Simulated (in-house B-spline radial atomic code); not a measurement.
**Rn²⁺: ionisation energy by several methods**

How far do functionals differ on the ionisation energy of Rn²⁺? Each run solves Rn²⁺ and then the next ion ([Xe] 4f14 5d10 6s2 6p3).

The numbers are computed with in-house B-spline radial atomic code version 1 (Dirac-Coulomb, several functionals; spherical all-electron atom at the radial basis limit), except any that are marked as measured or tabulated.

## (1) The atom as given

| Quantity | Value |
| --- | --- |
| element | radon (Z = 86) |
| charge | +2 |
| electrons | 84 |
| configuration | [Xe] 4f14 5d10 6s2 6p4 |
| nucleus | Fermi, rms radius 5.691 fm |

The outer shells:

[Xe] 4f14 5d10 6s2 6p4
```
[Xe] core
4f [↑↓][↑↓][↑↓][↑↓][↑↓][↑↓][↑↓]
5d [↑↓][↑↓][↑↓][↑↓][↑↓]
6s [↑↓]
6p [↑↓][↑ ][↑ ]
```

The boxes only draw the filling; these runs are spin-restricted and spherical.

## (2) relativistic LDA

The run's settings:

```ini
Z = 86
electrons = 84.0
configuration = [Xe] 4f14 5d10 6s2 6p4
hamiltonian = dirac
method = lda_x_rel,vwn
spin_polarised = False
nucleus = fermi
rms_radius = 5.6915
mass_number = 222
atomic_mass = 222.017576017
speed_of_light = 137.035999084
```

The program writes no log. Results of the run, from its result record (rounded, main fields):

```text
{
  "status": "converged",
  "scf [iteration, energy, orbital gradient]": [
    [1, -23543.6224258, 1.68],
    [2, -23545.5502466, 0.153],
    [3, -23545.8865408, 0.0516],
    [4, -23545.903711, 0.0233],
    [5, -23545.9053833, 0.00319],
    [6, -23545.9056029, 0.00116],
    [7, -23545.9056249, 3.89e-05],
    [8, -23545.9056249, 1.08e-05],
    [9, -23545.9056249, 1.28e-06],
    [10, -23545.9056249, 3.56e-08]
  ],
  "energy [hartree]": {"total": -23545.9056249, "kinetic": 27768.2011637, "nuclear": -59874.0707576, "coulomb": 8917.91105018, "xc": -357.94708117},
  "qed [hartree]": {"self_energy": 25.23096, "uehling": -5.6936, "wichmann_kroll": 0.2795008},
  "recoil [hartree]": 0.03411945,
  "orbitals [hartree, bohr; first row names the columns]": [
    ["name", "occ", "eps", "<r>", "<r^2>", "<1/r>", "r_max", "density_at_nucleus", "small_component", "self_energy", "hyperfine_A/g_I (MHz)"],
    ["1s1/2", 2.0, -3588.0544, 0.015121, 0.00031846, 108.59, 0.0091795, 1346800.0, 0.10805, 9.7414, 314410000.0],
    ["2s1/2", 2.0, -654.11549, 0.062809, 0.0047389, 27.097, 0.053916, 215660.0, 0.02517, 1.5494, 46851000.0],
    ["2p1/2", 2.0, -630.10303, 0.051254, 0.0033057, 27.056, 0.039075, 19506.0, 0.025295, 0.17683, 15306000.0],
    ["2p3/2", 4.0, -530.50943, 0.060625, 0.0044769, 21.019, 0.047224, "-", 0.021956, 0.20226, 1264000.0],
    ["3s1/2", 2.0, -161.06064, 0.16319, 0.030618, 9.9252, 0.15168, 50530.0, 0.0085508, 0.36673, 10855000.0],
    ["3p1/2", 2.0, -150.02609, 0.15376, 0.027655, 9.8418, 0.14084, 5145.4, 0.0085109, 0.054945, 3603000.0],
    ["3p3/2", 4.0, -127.47408, 0.17076, 0.033876, 8.2515, 0.1572, "-", 0.0075292, 0.055449, 296670.0],
    ["3d3/2", 4.0, -109.35759, 0.14775, 0.025618, 8.1607, 0.1214, "-", 0.0074316, -0.0010476, 156630.0],
    ["3d5/2", 6.0, -104.60519, 0.15286, 0.027294, 7.8173, 0.12583, "-", 0.0071752, 0.010012, 59693.0],
    ["4s1/2", 2.0, -38.921057, 0.35776, 0.14465, 4.2399, 0.33913, 13394.0, 0.0030158, 0.096724, 2869500.0],
    ["4p1/2", 2.0, -34.030759, 0.35731, 0.14545, 4.134, 0.33562, 1354.1, 0.0029219, 0.013944, 924910.0],
    ["4p3/2", 4.0, -28.348924, 0.39255, 0.17511, 3.5811, 0.36831, "-", 0.002538, 0.013787, 74697.0],
    ["4d3/2", 4.0, -20.371646, 0.39296, 0.17822, 3.3964, 0.3574, "-", 0.0023393, 2.5528e-06, 35743.0],
    ["4d5/2", 6.0, -19.306727, 0.40397, 0.18811, 3.2753, 0.36715, "-", 0.0022429, 0.0024427, 13497.0],
    ["5s1/2", 2.0, -8.07742, 0.77099, 0.66541, 1.8209, 0.72211, 3129.8, 0.00088515, 0.022574, 670080.0],
    ["5p1/2", 2.0, -6.2935893, 0.81221, 0.74222, 1.7058, 0.74971, 291.78, 0.00079668, 0.00298, 198190.0],
    ["5p3/2", 4.0, -5.0945135, 0.89637, 0.9039, 1.5023, 0.82368, "-", 0.00067161, 0.0028697, 15594.0],
    ["4f5/2", 6.0, -8.8426194, 0.40439, 0.19371, 2.9746, 0.31822, "-", 0.001897, -0.00048993, 6349.4],
    ["4f7/2", 8.0, -8.5840518, 0.41018, 0.19918, 2.9288, 0.32262, "-", 0.0018578, 0.00039145, 3379.1],
    ["5d3/2", 4.0, -2.5244222, 1.055, 1.2729, 1.2524, 0.92092, "-", 0.00048549, 6.387e-06, 5586.8],
    ["5d5/2", 6.0, -2.3607935, 1.0892, 1.3573, 1.2073, 0.94806, "-", 0.0004579, 0.00037993, 2075.5],
    ["6s1/2", 2.0, -1.4902483, 1.8107, 3.6676, 0.72147, 1.632, 530.37, 0.00018138, 0.0038244, 113530.0],
    ["6p1/2", 1.3333, -1.0440191, 2.0749, 4.8412, 0.6224, 1.8296, 40.462, 0.00013658, 0.00041246, 27461.0],
    ["6p3/2", 2.6667, -0.88182645, 2.3165, 6.0267, 0.5494, 2.0446, "-", 0.00010985, 0.00037987, 2066.2]
  ],
  "sum_r [bohr^k]": {"-1": 696.2958, "1": 46.10201, "2": 55.95804},
  "density_at_nucleus [bohr^-3]": 3312692.0,
  "radius_at_0.001 [bohr]": 4.015,
  "radius_enclosing [bohr]": {"0.5": 0.3471, "0.9": 1.294, "0.99": 2.847},
  "slater [hartree]": {
    "F0(6s1/2,6s1/2)": 0.49676,
    "F0(6s1/2,6p1/2)": 0.46142,
    "G1(6s1/2,6p1/2)": 0.31294,
    "F0(6s1/2,6p3/2)": 0.43014,
    "G1(6s1/2,6p3/2)": 0.25697,
    "F0(6p1/2,6p1/2)": 0.43392,
    "F0(6p1/2,6p3/2)": 0.40878,
    "G2(6p1/2,6p3/2)": 0.21508,
    "F0(6p3/2,6p3/2)": 0.38868,
    "F2(6p3/2,6p3/2)": 0.21277
  },
  "ionisation_energy [hartree]": 1.11249984
}
```

Run time: 2.1 s. Hardware: 1 thread, shared host.

The run also solves the next ion with the same method; the record keeps the difference, ionisation_energy. radius_at_0.001 is where the density falls to 0.001 electrons per bohr³.

Radial density 4πr²n(r) and radial functions P(r) = rR(r):

| r (bohr) | 4πr²n | 6s1/2 | 6p3/2 |
| --- | --- | --- | --- |
| 0.00172 | 32.82 | 0.0664 | 0.0021 |
| 0.00269 | 55.84 | 0.0846 | 0.0048 |
| 0.00420 | 86.38 | 0.1005 | 0.0105 |
| 0.00655 | 116.1 | 0.1051 | 0.0219 |
| 0.0102 | 128.4 | 0.0834 | 0.0431 |
| 0.0160 | 117.4 | 0.0177 | 0.0774 |
| 0.0249 | 119.3 | -0.0855 | 0.1159 |
| 0.0389 | 156.5 | -0.1602 | 0.1235 |
| 0.0606 | 149.5 | -0.0759 | 0.0393 |
| 0.0946 | 135.5 | 0.1630 | -0.1271 |
| 0.148 | 148.2 | 0.1673 | -0.1469 |
| 0.230 | 91.68 | -0.2316 | 0.1361 |
| 0.360 | 104.0 | -0.1622 | 0.2039 |
| 0.561 | 42.92 | 0.4399 | -0.2573 |
| 0.876 | 26.97 | 0.0754 | -0.2797 |
| 1.37 | 10.35 | -0.7964 | 0.4291 |
| 2.13 | 3.964 | -0.7194 | 0.7663 |
| 3.33 | 0.6999 | -0.2051 | 0.4190 |
| 5.20 | 0.01864 | -0.0155 | 0.0763 |
| 8.11 | 2.858e-05 | -0.0002 | 0.0032 |

Clear maxima of the radial density (full grid of the record): 0.010, 0.049, 0.12, 0.36 bohr.

## (3) LDA (VWN5)

Changes to the settings of step 2:

```diff
@@ -4,3 +4,3 @@
 hamiltonian = dirac
-method = lda_x_rel,vwn
+method = lda,vwn
 spin_polarised = False
```

Result record:

```text
{
  "status": "converged",
  "scf [iteration, energy, orbital gradient]": [
    [1, -23596.8728693, 1.14],
    [2, -23598.2424511, 0.133],
    [3, -23598.5046545, 0.0327],
    [4, -23598.5199488, 0.0145],
    [5, -23598.5214094, 0.00272],
    [6, -23598.5216154, 0.000962],
    [7, -23598.5216304, 3.18e-05],
    [8, -23598.5216305, 4.38e-06],
    [9, -23598.5216305, 1.37e-06],
    [10, -23598.5216305, 4.13e-08]
  ],
  "energy [hartree]": {"total": -23598.5216305, "kinetic": 27945.5148511, "nuclear": -60064.630126, "coulomb": 8931.83697659, "xc": -411.243332124},
  "breit [hartree]": {"gaunt": 32.88575, "retardation": -3.486233, "frequency_dependence": -0.7075223},
  "qed [hartree]": {"self_energy": 25.46059, "uehling": -5.753876, "wichmann_kroll": 0.2822056},
  "recoil [hartree]": 0.03412612,
  "total_with_corrections [hartree]": -23549.8065819,
  "orbitals [hartree, bohr; first row names the columns]": [
    ["name", "occ", "eps", "<r>"],
    ["1s1/2", 2.0, -3612.4836, 0.015056],
    ["2s1/2", 2.0, -657.90513, 0.062568],
    ["2p1/2", 2.0, -633.57717, 0.051042],
    ["2p3/2", 4.0, -532.6059, 0.060465],
    ["3s1/2", 2.0, -161.86958, 0.16269],
    ["3p1/2", 2.0, -150.71694, 0.15331],
    ["3p3/2", 4.0, -127.88496, 0.17041],
    ["3d3/2", 4.0, -109.56779, 0.14753],
    ["3d5/2", 6.0, -104.78298, 0.15266],
    ["4s1/2", 2.0, -39.108605, 0.35679],
    ["4p1/2", 2.0, -34.177684, 0.35642],
    ["4p3/2", 4.0, -28.428932, 0.39186],
    ["4d3/2", 4.0, -20.394345, 0.39256],
    ["4d5/2", 6.0, -19.322906, 0.4036],
    ["5s1/2", 2.0, -8.1121918, 0.7691],
    ["5p1/2", 2.0, -6.3163772, 0.81043],
    ["5p3/2", 4.0, -5.1041585, 0.89511],
    ["4f5/2", 6.0, -8.822761, 0.40439],
    ["4f7/2", 8.0, -8.5637875, 0.4102],
    ["5d3/2", 4.0, -2.522068, 1.0547],
    ["5d5/2", 6.0, -2.3577427, 1.089],
    ["6s1/2", 2.0, -1.4947664, 1.8066],
    ["6p1/2", 1.3333, -1.0460692, 2.0712],
    ["6p3/2", 2.6667, -0.88226498, 2.3146]
  ],
  "sum_r [bohr^k]": {"-1": 698.5126, "1": 46.0518, "2": 55.83816},
  "ionisation_energy [hartree]": 1.11367493,
  "ionisation_energy_with_corrections [hartree]": 1.11270367
}
```

Wall time 2.4 s (1 thread, shared host).

## (4) BLYP

Changes to the settings of step 3:

```diff
@@ -4,3 +4,3 @@
 hamiltonian = dirac
-method = lda,vwn
+method = b88,lyp
 spin_polarised = False
```

Result record:

```text
{
  "status": "converged",
  "scf [iteration, energy, orbital gradient]": [
    [1, -23610.3660626, 1.11],
    [2, -23611.6876266, 0.13],
    [3, -23611.9441291, 0.0309],
    [4, -23611.959061, 0.0136],
    [5, -23611.9603795, 0.00258],
    [6, -23611.9605898, 0.000929],
    [7, -23611.9606049, 2.98e-05],
    [8, -23611.960605, 5.67e-06],
    [9, -23611.960605, 1.98e-06],
    [10, -23611.960605, 3.26e-08]
  ],
  "energy [hartree]": {"total": -23611.960605, "kinetic": 27971.2393949, "nuclear": -60090.7610624, "coulomb": 8932.35001737, "xc": -424.788954828},
  "breit [hartree]": {"gaunt": 32.91843, "retardation": -3.488099, "frequency_dependence": -0.7085658},
  "qed [hartree]": {"self_energy": 25.51126, "uehling": -5.767478, "wichmann_kroll": 0.2827412},
  "recoil [hartree]": 0.03415283,
  "total_with_corrections [hartree]": -23563.1781704,
  "orbitals [hartree, bohr; first row names the columns]": [
    ["name", "occ", "eps", "<r>"],
    ["1s1/2", 2.0, -3615.5367, 0.015046],
    ["2s1/2", 2.0, -658.39409, 0.06253],
    ["2p1/2", 2.0, -633.87565, 0.051022],
    ["2p3/2", 4.0, -532.77206, 0.060448],
    ["3s1/2", 2.0, -161.98494, 0.16257],
    ["3p1/2", 2.0, -150.77413, 0.15323],
    ["3p3/2", 4.0, -127.90858, 0.17033],
    ["3d3/2", 4.0, -109.5656, 0.14749],
    ["3d5/2", 6.0, -104.7775, 0.15262],
    ["4s1/2", 2.0, -39.148809, 0.35655],
    ["4p1/2", 2.0, -34.192073, 0.35629],
    ["4p3/2", 4.0, -28.443456, 0.39155],
    ["4d3/2", 4.0, -20.386581, 0.39239],
    ["4d5/2", 6.0, -19.315547, 0.40339],
    ["5s1/2", 2.0, -8.095601, 0.76946],
    ["5p1/2", 2.0, -6.2959423, 0.81104],
    ["5p3/2", 4.0, -5.0914365, 0.89513],
    ["4f5/2", 6.0, -8.7974302, 0.40438],
    ["4f7/2", 8.0, -8.5386059, 0.41018],
    ["5d3/2", 4.0, -2.5058357, 1.0547],
    ["5d5/2", 6.0, -2.3424062, 1.0888],
    ["6s1/2", 2.0, -1.4767388, 1.8096],
    ["6p1/2", 1.3333, -1.0290307, 2.0795],
    ["6p3/2", 2.6667, -0.86790844, 2.3276]
  ],
  "sum_r [bohr^k]": {"-1": 698.8169, "1": 46.09924, "2": 56.11868},
  "ionisation_energy [hartree]": 1.09801635,
  "ionisation_energy_with_corrections [hartree]": 1.09704987
}
```

Wall time 2.2 s (1 thread, shared host).

(Part 1 of 2 ends here.)
